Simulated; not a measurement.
Crystal: Ca2CuS2O2.

```xyz
7
Lattice="3.8625 0.0000 0.0000 0.0000 3.8625 0.0000 0.0000 0.0000 7.7455" Properties=species:S:1:pos:R:3 pbc="T T T"
Cu    0.0000    0.0000    3.8727
Ca    1.9312    1.9312    2.2608
Ca    1.9312    1.9312    5.4847
S     0.0000    0.0000    1.0713
S     0.0000    0.0000    6.6742
O     1.9312    0.0000    3.8727
O     0.0000    1.9312    3.8727
```

The cell comes from a database or a generator and needn't be the stable form of this composition.

```yaml
Program: an electronic-structure code
Task: single point
Functional: PBE
Potentials_or_basis: built-in PAW
Cutoff: "420 eV (not typed: the program's choice for these potentials)"
k_mesh: 7 × 7 × 4
Occupations: fermi-dirac, width 0.05 eV
Spin: no spin polarisation
```

On this cell: pressure 0.1 GPa; largest force 0.168 eV/Å; band gap on the k mesh none (metal or under the smearing width).

The same run follows on a disturbed copy (atoms moved at random, drawn with an rms of 0.05 Å):

```
Cu Ca S O
1.0
     3.86250    0.00000    0.00000
     0.00000    3.86250    0.00000
     0.00000    0.00000    7.74547
Cu Ca S O
1 2 2 2
Direct
  0.99199 0.98920 0.50554
  0.49930 0.49834 0.28459
  0.49622 0.50383 0.71042
  0.99064 0.01636 0.13871
  0.99286 0.98717 0.86335
  0.49693 0.98891 0.50091
  0.00233 0.49271 0.49568
```

Q: What does the disturbed cell give?

A: The energy (extrapolated to zero smearing) moves by +7.5 meV/atom; pressure -0.2 GPa; largest force 0.568 eV/Å; band gap on the k mesh none (metal or under the smearing width).

Forces on the atoms (eV/Å):
```
Cu   0.350  0.273 -0.177
Ca  -0.097  0.114  0.548
Ca  -0.041 -0.235 -0.417
S    0.075 -0.171  0.112
S    0.020  0.136 -0.220
O   -0.192  0.052  0.048
O   -0.114 -0.170  0.106
```

Stress tensor (GPa, compression positive):
```
-0.01 -0.02  0.00
-0.02 -0.18  0.22
 0.00  0.22 -0.29
```

Caveats: an odd number of electrons without spin polarisation forces a metal; a magnetic or distorted state may lie lower; the run has no spin polarisation; semilocal functionals often make such compounds metallic where correlation or magnetic order opens a gap, which also shifts bond lengths.

Of two timed runs behind this (PBE single point; inputs of 7 atoms), the shorter took 2.5 s of wall time and the longer 8.3 s, on 4 threads of Intel Xeon 6975P-C (Granite Rapids). Launch command: `dft run input.yaml --threads 4 --pin off --max-ram 10240MiB --backend cpu --events-out ev --progress --plain --runs-dir out`. The hosts were shared, and the program was a development build.
